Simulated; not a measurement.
# C2H5BO: single points with varied inputs

Aim: run C2H5BO under a spread of inputs, and see what each costs and gives.

The runs use an electronic-structure code, Gaussian basis; the settings change from run to run.

### 1 The relaxed structure

The structure was relaxed beforehand with PBE0-D4 in a triple-zeta def2 set.

SMILES `BC(C)=O`, 9 atoms, charge 0, spin multiplicity 1.

Atoms are counted from 1 here; the program's logs count them from 0.

Bond lengths: B1–C2 1.522 Å, B1–H5 1.194 Å, B1–H6 1.194 Å, C2–C3 1.468 Å, C2–O4 1.240 Å, C3–H7 1.094 Å, C3–H8 1.091 Å, C3–H9 1.094 Å. Angles: C2–B1–H5 118.6°, C2–B1–H6 118.6°, H5–B1–H6 122.7°, B1–C2–C3 156.3°, B1–C2–O4 78.0°, C3–C2–O4 125.8°, C2–C3–H7 108.7°, C2–C3–H8 111.8°, C2–C3–H9 108.6°, H7–C3–H8 110.6°, H7–C3–H9 106.3°, H8–C3–H9 110.6°.

As a file:

```xyz
9
C2H5BO
B    -0.70900    1.12538   -0.83288
C     0.11322    0.02925   -0.17100
C     0.45915   -0.95050    0.86581
O     0.75436    0.24038   -1.21161
H    -1.61271    0.80907   -1.54639
H    -0.47647    2.26227   -0.55138
H    -0.38186   -1.63819    0.99255
H     1.36946   -1.49832    0.61905
H     0.57244   -0.42564    1.81877
```

### 2 B3LYP5/pcseg-2

in.yaml

```yaml
crystal:
  periodic: [false, false, false]
  atoms:
    - {symbol: B, position_ang: [-0.709001, 1.125379, -0.832884]}
    - {symbol: C, position_ang: [0.113221, 0.029250, -0.171002]}
    - {symbol: C, position_ang: [0.459154, -0.950497, 0.865808]}
    - {symbol: O, position_ang: [0.754361, 0.240382, -1.211612]}
    - {symbol: H, position_ang: [-1.612712, 0.809066, -1.546393]}
    - {symbol: H, position_ang: [-0.476466, 2.262269, -0.551379]}
    - {symbol: H, position_ang: [-0.381861, -1.638194, 0.992549]}
    - {symbol: H, position_ang: [1.369459, -1.498315, 0.619047]}
    - {symbol: H, position_ang: [0.572444, -0.425638, 1.818767]}
basis:
  gaussian: {orbitals: pcseg-2}
hamiltonian: {xc: {name: B3LYP5}}
output: {forces: true}
```

Started as:

```console
dft run in.yaml --threads 2 --pin off --events-out ev --progress --plain --max-ram 4352MiB
```

The program printed:

```text
Functional definition: B3LYP5
  name "B3LYP5"
  cite "Stephens, Devlin, Chabalowski & Frisch, J. Phys. Chem. 98, 11623 (1994) doi:10.1021/j100096a001"
  cite "Becke, Phys. Rev. A 38, 3098 (1988) doi:10.1103/PhysRevA.38.3098"
  cite "Lee, Yang & Parr, Phys. Rev. B 37, 785 (1988) doi:10.1103/PhysRevB.37.785"
  cite "Vosko, Wilk & Nusair, Can. J. Phys. 58, 1200 (1980) doi:10.1139/p80-159"
  parameter a0 = 0.2
  parameter ax = 0.72
  parameter ac = 0.81
  exchange = (1 - a0 - ax)*slater_x + ax*b88_x + a0*exact_x
  correlation = (1 - ac)*vwn5_c + ac*lyp_c
912 factors; their error is unknown
mean field evaluation 1: about -4870.6018 eV, gradient 5.4e1 eV
mean field evaluation 2: about -4867.8531 eV, gradient 6.5e1 eV
mean field evaluation 4: about -4877.0212 eV, gradient 3.6e0 eV
mean field evaluation 8: about -4877.0506 eV, gradient 2.2e-1 eV
mean field evaluation 16: about -4877.0195 eV, gradient 1.5e-4 eV
mean field -4877.01953279 eV, -179.2271620673 hartree, gradient 2.8e-5 eV, S^2 0.000000; 0 other end points of the search recorded, 0 dependent functions left out
the calculation of the forces begins
reference -4877.01981478 eV, -179.2271724303 hartree; 15, 15 occupied and 175, 175 virtual orbitals, 912 factors
Total energy: -4877.01981478 eV, -179.2271724303 hartree
Atom 0 at    -0.709001     1.125379    -0.832884 Å, force    -0.264883     0.207565    -0.000634 eV/Å
Atom 1 at     0.113221     0.029250    -0.171002 Å, force    -0.136178     0.056775     0.072793 eV/Å
Atom 2 at     0.459154    -0.950497     0.865808 Å, force     0.020863    -0.121571     0.154173 eV/Å
Atom 3 at     0.754361     0.240382    -1.211612 Å, force     0.337448    -0.079234    -0.270342 eV/Å
Atom 4 at    -1.612712     0.809066    -1.546393 Å, force     0.075986     0.055290     0.071098 eV/Å
Atom 5 at    -0.476466     2.262269    -0.551379 Å, force    -0.046651    -0.101703    -0.036612 eV/Å
Atom 6 at    -0.381861    -1.638194     0.992549 Å, force     0.042657     0.007652     0.008696 eV/Å
Atom 7 at     1.369459    -1.498315     0.619047 Å, force    -0.035870     0.012966     0.022628 eV/Å
Atom 8 at     0.572444    -0.425638     1.818767 Å, force     0.006628    -0.037741    -0.021799 eV/Å
Dipole moment:     0.054159    -0.404975     0.530288 e Å
```

It took 2.6 s on 2 threads of Arm Neoverse V2, shared host; peak memory 0.33 GiB.

Largest force 0.440 eV/Å, dipole 3.22 D.

### 3 r2SCANh/aug-cc-pVDZ

Set apart from the defaults: charge -1, multiplicity 2, D3(BJ) with three-body dispersion.

Changes to in.yaml since step 2:

```diff
@@ -13,4 +13,6 @@
 basis:
-  gaussian: {orbitals: pcseg-2}
-hamiltonian: {xc: {name: B3LYP5}}
+  gaussian: {orbitals: aug-cc-pVDZ}
+total_charge: -1
+magnetization: {spin_polarized: true, initial_magnetization: 1}
+hamiltonian: {xc: {name: r2SCANh}, dispersion: d3bjatm}
 output: {forces: true}
```

The command is unchanged.

The program printed:

```text
Functional definition: r2SCANh
  name "r2SCANh"
  cite "Bursch, Neugebauer, Ehlert & Grimme, J. Chem. Phys. 156, 134105 (2022) doi:10.1063/5.0086040"
  cite "Furness, Kaplan, Ning, Perdew & Sun, J. Phys. Chem. Lett. 11, 8208 (2020) doi:10.1021/acs.jpclett.0c02405"
  cite "Furness, Kaplan, Ning, Perdew & Sun, J. Phys. Chem. Lett. 11, 9248 (2020) doi:10.1021/acs.jpclett.0c03077"
  parent r2scan
  parameter a = 0.1
  parameter k0 = 0.174
  parameter k1 = 0.065
  parameter a1 = 4.9479
  exchange = (1 - a)*r2scan_x(k0 = k0, k1 = k1, a1 = a1) + a*exact_x
  correlation = r2scan_c
1150 factors; their error is unknown
mean field evaluation 1: about -4870.2214 eV, gradient 2.8e1 eV
mean field evaluation 2: about -4862.4815 eV, gradient 4.5e1 eV
mean field evaluation 4: about -4873.4714 eV, gradient 1.5e1 eV
mean field evaluation 8: about -4874.6593 eV, gradient 5.6e0 eV
mean field evaluation 16: about -4874.8691 eV, gradient 1.8e-1 eV
mean field evaluation 32: about -4874.8693 eV, gradient 5.1e-5 eV
mean field evaluation 64: about -4874.8675 eV, gradient 2.3e-1 eV
mean field -4874.86931738 eV, -179.1481431087 hartree, gradient 1.3e-5 eV, S^2 0.754175; 10 other end points of the search recorded, 0 dependent functions left out
the calculation of the forces begins
reference -4874.86936641 eV, -179.1481449103 hartree; 16, 15 occupied and 121, 122 virtual orbitals, 1150 factors
Total energy: -4874.90637083 eV, -179.1495047979 hartree
Atom 0 at    -0.709001     1.125379    -0.832884 Å, force     0.461338    -0.416049     0.303798 eV/Å
Atom 1 at     0.113221     0.029250    -0.171002 Å, force    -1.957319    -1.019139     2.550636 eV/Å
Atom 2 at     0.459154    -0.950497     0.865808 Å, force    -0.549293     0.087734    -0.520689 eV/Å
Atom 3 at     0.754361     0.240382    -1.211612 Å, force     1.777513     0.942569    -3.041412 eV/Å
Atom 4 at    -1.612712     0.809066    -1.546393 Å, force    -0.317349     0.036657    -0.295995 eV/Å
Atom 5 at    -0.476466     2.262269    -0.551379 Å, force     0.028395     0.463819    -0.032025 eV/Å
Atom 6 at    -0.381861    -1.638194     0.992549 Å, force     0.097052    -0.129260     0.172717 eV/Å
Atom 7 at     1.369459    -1.498315     0.619047 Å, force     0.225975    -0.122562    -0.003881 eV/Å
Atom 8 at     0.572444    -0.425638     1.818767 Å, force     0.233688     0.156231     0.866850 eV/Å
Dipole moment:    -0.340413    -0.141614    -1.126929 e Å
```

It took 35 s on 2 threads of Arm Neoverse V2, shared host; peak memory 0.51 GiB.

Largest force 3.647 eV/Å, ⟨S²⟩ 0.754.

### 4 wPBEh/aug-cc-pVTZ

This run has coordinates scaled by 1.25, density fitting with def2-universal-jkfit.

in.yaml

```yaml
crystal:
  periodic: [false, false, false]
  atoms:
    - {symbol: B, position_ang: [-0.886252, 1.406724, -1.041105]}
    - {symbol: C, position_ang: [0.141526, 0.036562, -0.213753]}
    - {symbol: C, position_ang: [0.573942, -1.188121, 1.082259]}
    - {symbol: O, position_ang: [0.942952, 0.300477, -1.514515]}
    - {symbol: H, position_ang: [-2.015890, 1.011332, -1.932991]}
    - {symbol: H, position_ang: [-0.595583, 2.827836, -0.689224]}
    - {symbol: H, position_ang: [-0.477326, -2.047743, 1.240686]}
    - {symbol: H, position_ang: [1.711824, -1.872893, 0.773808]}
    - {symbol: H, position_ang: [0.715555, -0.532048, 2.273458]}
basis:
  gaussian: {orbitals: aug-cc-pVTZ, fitting: {mean_field: def2-universal-jkfit}}
hamiltonian: {xc: {name: wPBEh}}
```

Same command.

The program printed:

```text
Functional definition: wPBEh
  name "wPBEh"
  cite "Heyd, Scuseria & Ernzerhof, J. Chem. Phys. 118, 8207 (2003) doi:10.1063/1.1564060"
  cite "Krukau, Vydrov, Izmaylov & Scuseria, J. Chem. Phys. 125, 224106 (2006) doi:10.1063/1.2404663"
  cite "Heyd & Scuseria, J. Chem. Phys. 120, 7274 (2004) doi:10.1063/1.1668634"
  cite "Ernzerhof & Perdew, J. Chem. Phys. 109, 3313 (1998) doi:10.1063/1.476928"
  cite "Perdew, Burke & Ernzerhof, Phys. Rev. Lett. 77, 3865 (1996) doi:10.1103/PhysRevLett.77.3865"
  parent pbe
  parameter a = 0.25
  parameter omega = 0.11/bohr
  exchange = wpbe_x - a*pbe_x_sr(omega) + a*exact_x_sr(omega)
  correlation = pbe_c
392 factors; integrals over basis functions are off by at most 1.2e0 eV
392 factors; integrals over basis functions are off by at most 1.6e-6 eV
mean field evaluation 1: about -4860.1836 eV, gradient 5.2e1 eV
mean field evaluation 2: about -4798.7662 eV, gradient 1.6e2 eV
mean field evaluation 4: about -4865.5528 eV, gradient 1.0e1 eV
mean field evaluation 8: about -4865.8623 eV, gradient 1.6e-1 eV
mean field evaluation 16: about -4865.8652 eV, gradient 6.3e-5 eV
mean field -4865.86517748 eV, -178.8172470704 hartree, gradient 6.2e-5 eV, S^2 0.000000; 0 other end points of the search recorded, 0 dependent functions left out
reference -4865.86524612 eV, -178.8172495930 hartree; 15, 15 occupied and 284, 284 virtual orbitals, 392 factors
Total energy: -4865.86524612 eV, -178.8172495930 hartree
```

Run time: 4 s. Hardware: 2 threads of Arm Neoverse V2, shared host; peak memory 0.58 GiB.

### 5 PBE-QIDH/aug-cc-pVDZ

Options: multiplicity 3, coordinates scaled by 1.05, density fitting with def2-universal-jkfit, a point charge of 0.50 e beside it.

in.yaml

```yaml
crystal:
  periodic: [false, false, false]
  atoms:
    - {symbol: B, position_ang: [-0.744452, 1.181648, -0.874529]}
    - {symbol: C, position_ang: [0.118882, 0.030712, -0.179552]}
    - {symbol: C, position_ang: [0.482112, -0.998022, 0.909098]}
    - {symbol: O, position_ang: [0.792079, 0.252401, -1.272193]}
    - {symbol: H, position_ang: [-1.693348, 0.849519, -1.623713]}
    - {symbol: H, position_ang: [-0.500290, 2.375382, -0.578948]}
    - {symbol: H, position_ang: [-0.400954, -1.720104, 1.042176]}
    - {symbol: H, position_ang: [1.437932, -1.573230, 0.649999]}
    - {symbol: H, position_ang: [0.601066, -0.446920, 1.909705]}
basis:
  gaussian: {orbitals: aug-cc-pVDZ, fitting: {mean_field: def2-universal-jkfit}, point_charges: [{charge: 0.50, position_ang: [4.263, 0.853, 0.892]}]}
magnetization: {spin_polarized: true, initial_magnetization: 2}
hamiltonian: {xc: {name: PBE-QIDH}}
output: {forces: true}
```

The command is unchanged.

The program printed:

```text
Functional definition: PBE-QIDH
  name "PBE-QIDH"
  cite "Brémond, Sancho-García, Pérez-Jiménez & Adamo, J. Chem. Phys. 141, 031101 (2014) doi:10.1063/1.4890314"
  cite "Perdew, Burke & Ernzerhof, Phys. Rev. Lett. 77, 3865 (1996) doi:10.1103/PhysRevLett.77.3865"
  parameter a = 3^(-1/3)
  parameter c = 1/3
  exchange = (1 - a)*pbe_x + a*exact_x
  correlation = (1 - c)*pbe_c + c*(mp2_os + mp2_ss)
392 factors; integrals over basis functions are off by at most 2.9e-1 eV
mean field evaluation 1: about -4858.2773 eV, gradient 2.3e1 eV
mean field evaluation 2: about -4858.2774 eV, gradient 2.3e1 eV
mean field evaluation 4: about -4861.1524 eV, gradient 4.3e0 eV
mean field evaluation 8: about -4861.3466 eV, gradient 3.1e-1 eV
mean field evaluation 16: about -4861.3511 eV, gradient 1.5e-3 eV
mean field evaluation 32: about -4861.3389 eV, gradient 9.5e-1 eV
mean field -4861.35107829 eV, -178.6513569849 hartree, gradient 8.5e-6 eV, S^2 2.030084; 2 other end points of the search recorded, 0 dependent functions left out
4 core orbitals not correlated: weight in the atoms' cores, before any rotation towards them, 1.000 or more for the frozen orbitals, at most 0.000 for the correlated occupied ones
reference -4861.35110363 eV, -178.6513579165 hartree; 12, 10 occupied and 121, 123 virtual orbitals, 392 factors
second order -16.60449765 eV of doubles, -0.00000000 eV of singles
the calculation of the forces begins
Total energy: -4866.88593619 eV, -178.8547592611 hartree
Atom 0 at    -0.744452     1.181648    -0.874529 Å, force    -1.129948     1.649773    -1.212831 eV/Å
Atom 1 at     0.118882     0.030712    -0.179552 Å, force     2.585383    -2.437399     0.659082 eV/Å
Atom 2 at     0.482112    -0.998022     0.909098 Å, force    -1.275373     0.380468     0.881642 eV/Å
Atom 3 at     0.792079     0.252401    -1.272193 Å, force    -0.788017     0.501329     0.294373 eV/Å
Atom 4 at    -1.693348     0.849519    -1.623713 Å, force     0.929939     0.299779     0.876844 eV/Å
Atom 5 at    -0.500290     2.375382    -0.578948 Å, force    -0.274320    -1.218403    -0.202879 eV/Å
Atom 6 at    -0.400954    -1.720104     1.042176 Å, force     1.386840     0.750694    -0.130173 eV/Å
Atom 7 at     1.437932    -1.573230     0.649999 Å, force    -1.417823     0.945781     0.092196 eV/Å
Atom 8 at     0.601066    -0.446920     1.909705 Å, force     0.010655    -0.892277    -1.217561 eV/Å
Dipole moment:    -0.189396    -0.220527     0.344160 e Å
```

It took 11 s on 2 threads of Arm Neoverse V2, shared host; peak memory 0.32 GiB.

Largest force 3.614 eV/Å, dipole 2.16 D, ⟨S²⟩ 2.030.

(Continued in part 2 of 2.)
